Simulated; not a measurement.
**Au³⁺ in [Xe] 4f14 5d8: an all-electron calculation**

Aim: the levels, the sizes of the orbitals and the parts of the energy of the gold ion Au3+.

Program: a radial shooting solver on a logarithmic mesh, Libxc functionals. Level of theory: Dirac Kohn-Sham, OLYP, spin-unpolarised, spherical densities, finite nucleus; open shells fill j = l - 1/2 first. These are calculated values, not measurements, unless marked.

## Step 1: What is computed

```
element            : gold (Z = 79)
charge             : +3
electrons          : 76
configuration      : [Xe] 4f14 5d8
nuclear rms radius : 5.4371 fm
```

In the logs a row gives level, spin channel, occupation and eigenvalue; Etot, Ekin, Encl (electron-nucleus), Eh (Hartree) and Exc are energies, all in hartree; err is the last residual, it the number of iterations.

## Step 2: Self-consistent calculation

Input:

```text
Z 79
configuration [Xe] 4f14 5d8 6s0 6p0 5f0 6d0
relativity Dirac
functional optx,lyp
spin unpolarised
j_filling energy
nucleus finite rms 5.4371 fm
c 137.035999084
```

Log:

```text
1s1/2   1   2.0000       -2963.43694260
2s1/2   1   2.0000        -523.85840770
2p1/2   1   2.0000        -502.59164844
2p3/2   1   4.0000        -435.15578746
3s1/2   1   2.0000        -124.70145944
3p1/2   1   2.0000        -115.10381624
3p3/2   1   4.0000        -100.21662836
3d3/2   1   4.0000         -84.23901295
3d5/2   1   6.0000         -81.03463780
4s1/2   1   2.0000         -28.11858671
4p1/2   1   2.0000         -24.01810066
4p3/2   1   4.0000         -20.44266529
4d3/2   1   4.0000         -13.72124042
4d5/2   1   6.0000         -13.05418849
4f5/2   1   6.0000          -4.42123603
4f7/2   1   8.0000          -4.28022748
5s1/2   1   2.0000          -5.30721047
5p1/2   1   2.0000          -3.96939681
5p3/2   1   4.0000          -3.35143892
5d3/2   1   4.0000          -1.53276620
5d5/2   1   4.0000          -1.46390427
6s1/2   1   0.0000          -1.21261876
6p1/2   1   0.0000          -0.92660802
6p3/2   1   0.0000          -0.85439574
5f5/2   1   0.0000          -0.38597454
5f7/2   1   0.0000          -0.38534365
6d3/2   1   0.0000          -0.52546538
6d5/2   1   0.0000          -0.51680781
Etot -19048.177795791522
Ekin 21867.2458886643
Encl -47863.142694238515
Eh 7318.924893368795
Exc -371.20588358610325
err 2.656151689832992e-09
it 15
```

## Step 3: Orbitals and density

Radial moments (bohr):

```csv
level,occupation,energy (eV),<r>,outermost maximum (interpolated),90 % within,nodes
1s1/2,2,-80639,0.01687,0.0104,0.0308,0
2s1/2,2,-14254.9,0.07047,0.0604,0.110,1
2p1/2,2,-13676.2,0.05798,0.0445,0.0967,0
2p3/2,4,-11841.2,0.06653,0.0518,0.108,0
3s1/2,2,-3393.3,0.1833,0.170,0.270,2
3p1/2,2,-3132.1,0.1735,0.159,0.261,1
3p3/2,4,-2727.0,0.1892,0.174,0.283,1
3d3/2,4,-2292.3,0.1647,0.135,0.256,0
3d5/2,6,-2205.1,0.1695,0.139,0.263,0
4s1/2,2,-765.15,0.4068,0.383,0.584,3
4p1/2,2,-653.57,0.4092,0.381,0.595,2
4p3/2,4,-556.27,0.4432,0.412,0.643,2
4d3/2,4,-373.37,0.4515,0.405,0.674,1
4d5/2,6,-355.22,0.4626,0.414,0.690,1
5s1/2,2,-144.42,0.9245,0.848,1.32,4
4f5/2,6,-120.31,0.4938,0.373,0.793,0
4f7/2,8,-116.47,0.5007,0.377,0.804,0
5p1/2,2,-108.01,0.9960,0.896,1.44,3
5p3/2,4,-91.197,1.089,0.975,1.58,3
5d3/2,4,-41.709,1.403,1.16,2.12,2
5d5/2,4,-39.835,1.448,1.20,2.19,2
6s1/2,0,-32.997,2.316,2.05,3.34,5
6p1/2,0,-25.214,2.712,2.41,3.90,4
6p3/2,0,-23.249,2.932,2.66,4.18,4
```

Radial density 4πr²ρ:

```csv
r (bohr),4πr²ρ (e/bohr)
0.000637,5.357
0.00100,10.69
0.00157,20.37
0.00248,37.20
0.00388,62.00
0.00612,91.87
0.00966,112.7
0.0151,110.0
0.0239,101.7
0.0376,129.6
0.0589,143.7
0.0930,115.4
0.146,137.2
0.230,83.12
0.362,89.04
0.567,49.04
0.894,22.06
1.41,10.36
2.21,1.776
3.49,0.08454
```

Radial Coulomb (F) and exchange (G) integrals, eV:

```csv
integral,shells,value
F0,"5d5/2, 5d5/2",16.987
F2,"5d5/2, 5d5/2",8.881
F4,"5d5/2, 5d5/2",5.908
F0,"5d5/2, 5d3/2",17.249
F2,"5d5/2, 5d3/2",9.013
F4,"5d5/2, 5d3/2",5.996
G0,"5d5/2, 5d3/2",17.200
G2,"5d5/2, 5d3/2",9.001
G4,"5d5/2, 5d3/2",5.991
F0,"5d5/2, 5p3/2",19.121
```

X-ray form factor f at sin θ/λ (1/Å): 0.05: 75.32, 0.15: 70.52, 0.25: 63.31, 0.4: 52.74, 0.6: 42.20, 1: 28.54, 1.5: 18.99.

## Step 4: What came out

```
                        quantity                   value
                    total energy     -19048.1778 hartree
exchange-correlation share of it                  1.95 %
                            −T/E                  1.1480
          highest occupied level       5d5/2, -39.835 eV
    most extended occupied level  5d5/2, <r> = 1.45 bohr
 radius at density 0.001 e/bohr³               3.29 bohr
    maxima of the radial density                       4
         ionisation energy, NIST          45 (theory) eV
```

What this shows: The radial density shows 4 maxima for 5 occupied principal shells; where shells overlap, one shows as a shoulder or not at all. Relativity lifts −T/E to 1.148. The top level binds by 39.835 eV, 89 % of the NIST ionisation energy of 45 eV; the potential of a semilocal functional falls off too fast, so its top eigenvalue is too shallow. Spin polarisation and multiplet splitting are left out.

Cost: the run behind this took 0.24 s of wall time on one thread (processor not recorded).
